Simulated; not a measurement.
# HoO3: from a guess to a relaxed structure, part 2 of 2

The task: take a trial cell of HoO3 to zero force and stress.

DFT PBE, scalar-relativistic, plane waves, PAW; 4f electrons in the core of a trivalent norm-conserving potential. The steps go on from the part before.

## 4. Full relaxation

The end of the coarse run is made exact in the group found at a tolerance of 0.06 Å and reduced to its primitive cell.

File input.yaml:

```yaml
crystal:
  lattice:
    - [0.0, 2.7648435793, 2.7648435793]
    - [2.7648435793, 0.0, 2.7648435793]
    - [2.7648435793, 2.7648435793, 0.0]
  atoms:
    - { symbol: Ho, position: [0.0, 0.0, 0.0] }
    - { symbol: O, position: [0.25, 0.25, 0.25] }
    - { symbol: O, position: [0.75, 0.75, 0.75] }
    - { symbol: O, position: [0.5, 0.5, 0.5] }
basis:
  ecutwfc: 690
kpoints:
  mp_grid: { grid: [14, 14, 14] }
hamiltonian:
  xc: pbe
  pseudopotentials:
    kind: paw
    paw: { Ho: "pseudopotentials/pbe/nc/lanthanide_3plus/Ho.nc.paw" }
scf:
  occupations: { method: gaussian, width: 0.1 }
output:
  forces: true
  stress: true
  eigenvalues: true
  write_density: true
  write_potential: true
  elf: true
  volumetric_format: npy
relax:
  adjacent_minimum: "off"
  f_tol: 0.01
  max_steps: 80
  cell: { stress_tol: 0.05 }
```

Launch:

```
> dft run input.yaml --threads 1 --pin off --max-ram 2560MiB --backend cpu --events-out ev --progress --plain --runs-dir out
```

Standard output:

```text
Warning: RAYON_NUM_THREADS=1 ignored (pool sized by the plan → 1); use --threads N
Ho: read from a norm-conserving record beside PAW files; such a site has no one-centre terms, and under a hybrid no exact exchange with its core (scaled_semilocal), whatever hamiltonian.pseudopotentials.frozen_core_exchange says
Engine: dft, x86_64-unknown-linux-gnu
Pseudopotentials: kind: paw
Pseudopotential: Ho, nc, valence charge 11, recommended cutoff 680.284656 eV (normal), <dir>
Pseudopotential: O, paw, valence charge 6, recommended cutoff 420 eV (normal), O.paw
Functional definition: PBE
  parameter kappa = 0.804
  parameter beta = 0.06672455060314922
  exchange = pbe_x(kappa = kappa, mu = beta*pi^2/3)
  correlation = pbe_c(beta = beta)
Crystal: 4 atoms, lattice volume = 42.271 Å³
Basis set: ecut = 690 eV, 1807 PW (Γ), exchange–correlation on 72×72×72 points (8 copies of the dense FFT grid, shifted against one another)
Bands: 19, of which v1, the nominal top of the filled ones, is band 15 counted from 1 (14 counted from 0)
Symmetry: 48 space group operations
Space group: Fm-3m (ITA 225), of the structure as read, at distance tolerance 3.5e-5 Å
k-points: 104 of 2744
Non-local potential: Ho, projectors of the file, l = 0: 2, l = 1: 2, l = 2: 2, l = 3: 1
Non-local potential: O, projectors of the file, l = 0: 2, l = 1: 2, l = 2: 1
PAW form: soft (Blöchl's): semilocal exchange-correlation on the pseudo side does not see the compensation charge
PAW one-centre angular grid: O, 110 points (default); XC on 64 Gauss nodes
Initial density: superposition of atomic densities (chi_scale 0.1, normalization cell, long waves kept (reshape's long-wave potential 0.00 eV rms))
Initial wavefunctions: pseudopotential atomic-orbital guess
Functional: x = pbe(κ = 0.804, μ = 0.2195149727645171), c = pbe(β = 0.06672455060314922)
SCF iter   1: F=—  HF=-2902.876327 eV  |F-HF|=—  |Δ(HF+E_count)|=         —  Δρ=1.38e-1  dr2=1.07e1  ethr=3.10e-3  ⟨swp⟩=5.3  Hψ=9386  notcnv=0
preconditioner: auto → Kerker (q_TF=auto, 2.562 Å⁻¹)  [metal: Δε(μ)=0.002 eV  Ē_g=14.795 eV  σ=0.100 eV  W_gap=0.01  n_scr=14 (ndim 8)  ℏωp=29.7 eV  f_vac=0.000  D(μ)=7.63/eV (n_scr^D=136)]
SCF iter   2: F=—  HF=-2901.620013 eV  |F-HF|=—  |Δ(HF+E_count)|=    1.26e0  Δρ=6.16e-2  dr2=2.48e0  ethr=3.10e-3  ⟨swp⟩=3.3  Hψ=4062  notcnv=0  defer=1
SCF iter   3: F=—  HF=-2901.291065 eV  |F-HF|=—  |Δ(HF+E_count)|=   3.29e-1  Δρ=2.36e-2  dr2=2.02e-1  ethr=3.10e-3  ⟨swp⟩=3.6  Hψ=3989  notcnv=0  defer=1
SCF iter   4: F=—  HF=-2901.270683 eV  |F-HF|=—  |Δ(HF+E_count)|=   2.04e-2  Δρ=1.01e-2  dr2=5.15e-2  ethr=6.98e-4  ⟨swp⟩=2.4  Hψ=3241  notcnv=0
SCF iter   5: F=—  HF=-2901.266608 eV  |F-HF|=—  |Δ(HF+E_count)|=   4.07e-3  Δρ=6.42e-3  dr2=2.25e-2  ethr=1.78e-4  ⟨swp⟩=1.0  Hψ=2017  notcnv=0
SCF iter   6: F=—  HF=-2901.264501 eV  |F-HF|=—  |Δ(HF+E_count)|=   2.11e-3  Δρ=9.77e-4  dr2=5.14e-4  ethr=7.76e-5  ⟨swp⟩=1.0  Hψ=1976  notcnv=0
SCF iter   7: F=—  HF=-2901.264433 eV  |F-HF|=—  |Δ(HF+E_count)|=   6.81e-5  Δρ=1.12e-4  dr2=7.66e-6  ethr=1.77e-6  ⟨swp⟩=2.2  Hψ=3209  notcnv=0
SCF iter   8: F=—  HF=-2901.264433 eV  |F-HF|=—  |Δ(HF+E_count)|=   2.49e-8  Δρ=4.69e-5  dr2=9.45e-7  ethr=2.64e-8  ⟨swp⟩=2.5  Hψ=3487  notcnv=0
SCF iter   9: F=-2901.264433 eV  HF=-2901.264433 eV  |F-HF|=4.81e-9  |Δ(HF+E_count)|=   8.47e-8  Δρ=5.16e-6  dr2=7.18e-9  ethr=3.45e-10  ⟨swp⟩=8.7  Hψ=15479  notcnv=0
SCF 1 converged in 9 iterations: F = -2901.264433 eV  dr2 = 7.18e-9
relax step   1: F+E_penalty+E_count = -2901.26443285 eV  Δ(F+E_penalty+E_count) = +0.000e0 eV  max|allowed force component| = 2.313e-18 eV/Å  Δτ_max = 0.0000 Å  P = -0.079 GPa  Ω = 42.271 Å³  (9 SCF iters, dr2 threshold 1.00e-7 eV, accepted)
Crystal: 4 atoms, lattice volume = 42.244 Å³
Initial density: handed on by an earlier stage of this run
Initial wavefunctions: those handed on with the density
iter 1 solved again at ethr=3.64e-8 eV; its pass at ethr=3.10e-3 eV (dr2=1.06e-5 eV) is discarded
SCF iter   1: F=—  HF=-2901.264443 eV  |F-HF|=—  |Δ(HF+E_count)|=         —  Δρ=1.33e-4  dr2=1.03e-5  ethr=3.64e-8  ⟨swp⟩=2.0  Hψ=10143  notcnv=0
preconditioner: auto → Kerker (q_TF=auto, 2.562 Å⁻¹)  [metal: Δε(μ)=0.007 eV  Ē_g=14.863 eV  σ=0.100 eV  W_gap=0.04  n_scr=14 (ndim 8)  ℏωp=29.7 eV  f_vac=0.000  D(μ)=8.94/eV (n_scr^D=168)]
SCF iter   2: F=—  HF=-2901.264441 eV  |F-HF|=—  |Δ(HF+E_count)|=   2.02e-6  Δρ=6.90e-5  dr2=3.04e-6  ethr=3.54e-8  ⟨swp⟩=1.0  Hψ=1976  notcnv=0
SCF iter   3: F=—  HF=-2901.264440 eV  |F-HF|=—  |Δ(HF+E_count)|=   4.20e-7  Δρ=9.34e-6  dr2=4.77e-8  ethr=1.05e-8  ⟨swp⟩=1.2  Hψ=2001  notcnv=0
iter 4 did not close the SCF: its close was put off for the readings that it lacked (scf_convergence_deferred on its scf_iter line)
SCF iter   4: F=-2901.264440 eV  HF=-2901.264440 eV  |F-HF|=8.40e-9  |Δ(HF+E_count)|=   1.40e-8  Δρ=6.47e-6  dr2=1.07e-8  ethr=1.64e-10  ⟨swp⟩=3.0  Hψ=3986  notcnv=0
iter 5 did not close the SCF: its close was put off for the readings that it lacked (scf_convergence_deferred on its scf_iter line)
SCF iter   5: F=-2901.264440 eV  HF=-2901.264440 eV  |F-HF|=1.42e-10  |Δ(HF+E_count)|=   2.92e-9  Δρ=1.57e-6  dr2=5.85e-10  ethr=3.70e-11  ⟨swp⟩=2.1  Hψ=2936  notcnv=0
SCF iter   6: F=-2901.264440 eV  HF=-2901.264440 eV  |F-HF|=9.09e-12  |Δ(HF+E_count)|=  4.96e-11  Δρ=2.56e-7  dr2=1.64e-11  ethr=2.02e-12  ⟨swp⟩=6.2  Hψ=12458  notcnv=0
SCF 2 converged in 6 iterations: F = -2901.264440 eV  dr2 = 1.64e-11
relax step   2: F+E_penalty+E_count = -2901.26444010 eV  Δ(F+E_penalty+E_count) = -7.250e-6 eV  max|allowed force component| = 1.735e-17 eV/Å  Δτ_max = 0.0000 Å  P = +0.016 GPa  Ω = 42.244 Å³  energy of the carried Pulay correction = +2.076e-6 eV  (6 SCF iters, accepted)
Initial wavefunctions: pseudopotential atomic-orbital guess (no wavefunctions were taken with the density)
iter 1 solved again at ethr=1.55e-6 eV; its pass at ethr=3.10e-3 eV (dr2=4.50e-4 eV) is discarded
SCF iter   1: F=—  HF=-2901.264437 eV  |F-HF|=—  |Δ(HF+E_count)|=         —  Δρ=4.50e-6  dr2=8.68e-9  ethr=1.55e-6  ⟨swp⟩=3.3  Hψ=14094  notcnv=0
eigensolver tolerance schedule: the retry pair's looser diagonalisation over-reported the residual by 51876.42 of it (diagonalisation noise at an unbounded share of the residual, at the tolerance the schedule requests for it); recorded, not acted on — ethr = c·dr2/N_el stays at c = 1.0e-1
preconditioner: auto → Kerker (q_TF=auto, 2.562 Å⁻¹)  [metal: Δε(μ)=0.002 eV  Ē_g=14.859 eV  σ=0.100 eV  W_gap=0.01  n_scr=14 (ndim 8)  ℏωp=29.7 eV  f_vac=0.000  D(μ)=8.94/eV (n_scr^D=168)]
SCF iter   2: F=—  HF=-2901.264438 eV  |F-HF|=—  |Δ(HF+E_count)|=   3.88e-7  Δρ=3.20e-6  dr2=3.30e-9  ethr=2.99e-11  ⟨swp⟩=4.1  Hψ=6200  notcnv=0
SCF iter   3: F=—  HF=-2901.264438 eV  |F-HF|=—  |Δ(HF+E_count)|=  6.65e-10  Δρ=1.81e-6  dr2=1.19e-9  ethr=1.14e-11  ⟨swp⟩=1.5  Hψ=2465  notcnv=0
SCF iter   4: F=—  HF=-2901.264438 eV  |F-HF|=—  |Δ(HF+E_count)|=  2.50e-10  Δρ=8.12e-7  dr2=2.92e-10  ethr=4.09e-12  ⟨swp⟩=2.3  Hψ=2888  notcnv=0
SCF iter   5: F=—  HF=-2901.264438 eV  |F-HF|=—  |Δ(HF+E_count)|=  3.91e-11  Δρ=5.72e-7  dr2=1.46e-10  ethr=1.01e-12  ⟨swp⟩=1.0  Hψ=1979  notcnv=0
iter 6 did not close the SCF: its close was put off for the readings that it lacked (scf_convergence_deferred on its scf_iter line)
SCF iter   6: F=-2901.264438 eV  HF=-2901.264438 eV  |F-HF|=3.50e-11  |Δ(HF+E_count)|=  3.32e-11  Δρ=2.78e-7  dr2=3.81e-11  ethr=1.00e-12  ⟨swp⟩=1.0  Hψ=1977  notcnv=0
iter 7 did not close the SCF: its close was put off for the readings that it lacked (scf_convergence_deferred on its scf_iter line)
SCF iter   7: F=-2901.264438 eV  HF=-2901.264438 eV  |F-HF|=1.36e-12  |Δ(HF+E_count)|=  1.09e-11  Δρ=3.83e-8  dr2=5.94e-13  ethr=1.00e-12  ⟨swp⟩=1.0  Hψ=1980  notcnv=0
iter 8 did not close the SCF: its close was put off for the readings that it lacked (scf_convergence_deferred on its scf_iter line)
SCF iter   8: F=-2901.264438 eV  HF=-2901.264438 eV  |F-HF|=0.00e0  |Δ(HF+E_count)|=  9.09e-13  Δρ=4.54e-8  dr2=8.08e-13  ethr=1.00e-12  ⟨swp⟩=1.0  Hψ=1978  notcnv=0
iter 9 did not close the SCF: its close was put off for the readings that it lacked (scf_convergence_deferred on its scf_iter line)
SCF iter   9: F=-2901.264438 eV  HF=-2901.264438 eV  |F-HF|=1.82e-12  |Δ(HF+E_count)|=  9.09e-13  Δρ=6.10e-8  dr2=1.64e-12  ethr=1.00e-12  ⟨swp⟩=1.0  Hψ=1978  notcnv=0
SCF iter  10: F=-2901.264438 eV  HF=-2901.264438 eV  |F-HF|=0.00e0  |Δ(HF+E_count)|=  9.09e-13  Δρ=2.00e-8  dr2=1.89e-13  ethr=1.00e-12  ⟨swp⟩=4.9  Hψ=8720  notcnv=0
SCF 3 converged in 10 iterations: F = -2901.264438 eV  dr2 = 1.89e-13
relax step   3: F+E_penalty+E_count = -2901.26443761 eV  Δ(F+E_penalty+E_count) = +2.488e-6 eV  max|allowed force component| = 2.660e-17 eV/Å  Δτ_max = 0.0000 Å  P = +0.016 GPa  Ω = 42.244 Å³  stress off target by 1.62e-2 GPa  SCF on the basis re-selected at this cell (its energy is not comparable with the rows above)  (10 SCF iters)
basis re-selected at this cell: Δ(F+E_penalty+E_count) = +2.488e-6 eV, ΔP = -0.000 GPa vs the last step (what re-selecting the basis moved, of the pressure what is left beyond the Pulay correction that the steps carried, after the strain that the cell walked since its last selection, with what the two solves' SCF thresholds leave and, on support functions, any second-order correction that the steps lacked; it is no measure of the basis error at this ecutwfc). This SCF's stress stands 1.62e-2 GPa from its target on what of the cell is left free (relax.cell.stress_tol is 5.00e-2 GPa) and its largest allowed force component is 2.66e-17 eV/Å (relax.f_tol is 1.00e-2 eV/Å): within both
SCF converged after 10 iterations
Free energy (F): -2901.264438 eV
Harris-Foulkes:  -2901.264438 eV  (|F-HF|=0.00e0)
Internal energy: -2901.219729 eV  (E = F + TS)
E sigma→0 (E₀):  -2901.242084 eV
Entropy (-TS):   -0.044708 eV (-11.177 meV/atom)
Fermi energy:    9.780394 eV
--- Per-component energies (eV) ---
  E_band       = -71.795664
  E_kinetic    = 810.049737
  E_local      = -1138.597265  (includes V_loc(G=0)·N_el)
  E_nonlocal   = 161.006925
  E_hartree    = 341.472280
  E_xc         = -520.850626
  E_vxc        = -483.557592  (∫ρ·V_xc dr)
  E_paw        = -471.361502  (= ΣΔE_a)
  E_vpaw       = -103.642794  (= ΣTr[D̂ρ^β])
  E_aug_tail   = 0.000758  (compensation charges beyond the density's cutoff)
  E_ewald      = -2082.940037
  E_smearing   = -0.044708  (= −TS)
  E_closure    = 0.000000  (closes the sum)
  Σ components = -2901.264438   (vs F -2901.264438, Δ=0.00e0)
--- Forces (eV/Å), atoms counted from 1 ---
  atom   1  Ho    -0.00000000     0.00000000     0.00000000
  atom   2  O      0.00000000     0.00000000    -0.00000000
  atom   3  O     -0.00000000     0.00000000     0.00000000
  atom   4  O      0.00000000    -0.00000000    -0.00000000
  max |Σ_I F_I| component: 1.39e-17 eV/Å
--- Stress (GPa, compression-positive) ---
        0.016156      -0.000000       0.000000
       -0.000000       0.016156      -0.000000
        0.000000      -0.000000       0.016156
  P = ⅓ Tr σ = 0.0162 GPa (0.162 kbar)
--- Band table (eV; the first three rows and the last of 104) ---
  k-point 0: bands = ["-36.9118", "-11.6314", "-11.6314", "-11.6314", "-8.8441", "-6.0048", "-5.3281", "5.9898", "5.9898", "5.9898", "7.0767", "7.0767", "7.0767", "10.1484", "10.1484", "10.1484", "15.3508", "15.3508", "19.1366"]
  k-point 1: bands = ["-36.9110", "-11.6878", "-11.6339", "-11.6339", "-8.7532", "-6.0323", "-5.3558", "5.9302", "5.9814", "5.9814", "7.0920", "7.0920", "7.3370", "9.9747", "10.1292", "10.1292", "15.4708", "15.4708", "19.2979"]
  k-point 2: bands = ["-36.9085", "-11.8308", "-11.6410", "-11.6410", "-8.5125", "-6.1055", "-5.4356", "5.9087", "5.9404", "5.9404", "7.1625", "7.1625", "7.9145", "9.5276", "10.0715", "10.0715", "15.8054", "15.8054", "19.5702"]
  k-point 103: bands = ["-36.8883", "-12.1813", "-12.0410", "-11.8092", "-6.9957", "-6.3810", "-6.2267", "4.7428", "6.4445", "6.9063", "7.3845", "8.7538", "9.2884", "9.4654", "9.7151", "9.7779", "17.0044", "17.4485", "17.8494"]
--- Relaxed structure (2 steps of the walk, 2 accepted, 1 SCFs on fresh bases) ---
  F+E_penalty+E_count = -2901.26443761 eV   max|allowed force component| = 2.660e-17 eV/Å   (the final SCF, on the basis selected at the relaxed cell)
  cell:  # Å, volume = 42.2445 Å³
    - [-5.971139101049518e-36, 2.7642667657576117, 2.7642667657576117]
    - [2.7642667657576117, -2.0301872943568366e-35, 2.7642667657576117]
    - [2.7642667657576117, 2.7642667657576117, -2.308840452405814e-35]
  atoms:
    - { symbol: Ho, position: [7.936275809463605e-37, -9.97703244618282e-37, 1.8140058993059698e-37] }
    - { symbol: O, position: [0.25, 0.25, 0.25] }
    - { symbol: O, position: [0.75, 0.75, 0.75] }
    - { symbol: O, position: [0.5, 0.5, 0.5] }
```

Wall time 56 s (1 thread of Intel Xeon at 2.50GHz (Skylake/Cascade Lake), shared host); peak memory 0.46 GiB.

The steps of the relaxation:

| step | energy from step 1 (eV/cell) | largest force component (eV/Å) | pressure (GPa) | volume (Å³) |
| --- | --- | --- | --- | --- |
| 1 | 0.0000 | 0.0000 | -0.08 | 42.27 |
| 2 | 0.0000 | 0.0000 | 0.02 | 42.24 |
| 3 | 0.0000 | 0.0000 | 0.02 | 42.24 |

Step 1 is the start. Step 3 repeats the geometry before it on a plane-wave basis chosen anew for that cell, so its energy need not be comparable with the rows above.

Lengths and angles in the start's conventional setting:

|  | before | after | change |
| --- | --- | --- | --- |
| a (Å) | 5.530 | 5.529 | 0.0 % |
| b (Å) | 5.530 | 5.529 | 0.0 % |
| c (Å) | 5.530 | 5.529 | 0.0 % |
| volume (Å³/atom) | 10.57 | 10.56 | -0.1 % |
| shortest distance (Å) | 2.394 | 2.394 | 0.0 % |
| space group (0.01 Å) | Fm-3m | Fm-3m | same |

Forces and stress were held to the start's 48 operations: a distortion of lower symmetry was not tested.

Axes a, b and c in the maps are those of this run's conventional cell (a, b, c = 5.529, 5.529, 5.529 Å).

Density in a lattice plane of the grid's cell (edges 5.53 and 5.53 Å, at 0.000 of the third edge), which holds Ho and O.

Values in e/Å³, 12 rows by 12 columns:
```
2.88 2.43 0.50 0.11 0.27 1.50 3.53 1.50 0.27 0.11 0.50 2.43
0.87 0.50 0.17 0.11 0.13 0.27 0.43 0.27 0.13 0.11 0.17 0.50
0.12 0.11 0.11 0.12 0.11 0.11 0.12 0.11 0.11 0.12 0.11 0.11
0.43 0.27 0.13 0.11 0.17 0.50 0.87 0.50 0.17 0.11 0.13 0.27
3.53 1.50 0.27 0.11 0.50 2.43 2.88 2.43 0.50 0.11 0.27 1.50
7.64 3.53 0.43 0.12 0.87 2.88 0.79 2.88 0.87 0.12 0.43 3.53
3.53 1.50 0.27 0.11 0.50 2.43 2.88 2.43 0.50 0.11 0.27 1.50
0.43 0.27 0.13 0.11 0.17 0.50 0.87 0.50 0.17 0.11 0.13 0.27
0.12 0.11 0.11 0.12 0.11 0.11 0.12 0.11 0.11 0.12 0.11 0.11
0.87 0.50 0.17 0.11 0.13 0.27 0.43 0.27 0.13 0.11 0.17 0.50
2.88 2.43 0.50 0.11 0.27 1.50 3.53 1.50 0.27 0.11 0.50 2.43
0.79 2.88 0.87 0.12 0.43 3.53 7.64 3.53 0.43 0.12 0.87 2.88
```
Columns run along the first of these edges and rows up along the second, over one cell in 12 and 12 even steps from the bottom left corner. Atoms in the plane (fractional): Ho at (0.00, 0.00), Ho at (0.50, 0.50), O at (0.00, 0.50), O at (0.50, 1.00).

ELF in the same plane.

Ten even steps from ' ' (0.00) to '@' (0.85):
```
--**@@@@**..  ..++%%@@%%##%%@@%%++..  ..**@@@@**
@@@@@@##--      --**%%@@@@@@%%**--      --##@@@@
@@%%**--..      ..::++##%%##++::..      ..--**%%
--::..              ..::--::..              ..::
                                                
--::..              ..::--::..              ..::
%%##++::..      ..--**%%@@%%**--..      ..::++##
@@@@%%**--      --##@@@@@@@@@@##--      --**%%@@
##%%@@%%++..  ..**@@@@**--**@@@@**..  ..++%%@@%%
--**@@@@**::  ..##@@%%::  ::%%@@##..  ::**@@@@**
##%%@@%%++..  ..**@@@@**--**@@@@**..  ..++%%@@%%
@@@@%%**--      --##@@@@@@@@@@##--      --**%%@@
%%##++::..      ..--**%%@@%%**--..      ..::++##
--::..              ..::--::..              ..::
                                                
--::..              ..::--::..              ..::
@@%%**--..      ..::++##%%##++::..      ..--**%%
@@@@@@##--      --**%%@@@@@@%%**--      --##@@@@
--**@@@@**..  ..++%%@@%%##%%@@%%++..  ..**@@@@**
  ::%%@@##..  ::**@@@@**--**@@@@**::  ..##@@%%::
```
Columns run along the first of these edges and rows up along the second, over one cell in 24 and 20 even steps from the bottom left corner. Atoms in the plane (fractional): Ho at (0.00, 0.00), Ho at (0.50, 0.50), O at (0.00, 0.50), O at (0.50, 1.00).

Both are smooth fields of the valence electrons: close to the nuclei they are not physical.

Outside the cores ELF peaks at 0.84 in the shell around O, 0.7 Å from O.

## 5. Summary of results

This closing draws on all 2 parts. Changes of volume or cell count from the first structure of part 1.

| quantity | value |
| --- | --- |
| symmetry at the end (tolerance 0.05 Å) | space group Fm-3m (No. 225) |
| conventional cell | a = 5.529 Å, b = 5.529 Å, c = 5.529 Å, α = 90.00°, β = 90.00°, γ = 90.00° |
| volume | 10.56 Å³/atom |
| energy over the elements (uncorrected; H, N, O, F and Cl as molecules) | -1.24 eV/atom |
| gap on the mesh | none (metal) |

The space group Fm-3m (No. 225) is kept, and the volume per atom shrinks by 13.7 % from the first guess. A negative formation energy is needed for stability but isn't enough; other structures and compounds were not set against it here. No finished test with a distortion of lower symmetry is shown, so the end may be a saddle point. Spin-orbit coupling is left out for Ho. Spin polarisation is off in the runs that give these values; a magnetic solution could lie lower. The lanthanide's 4f electrons sit in the core of its potential, so it is trivalent by construction and shows no f bands or moments.

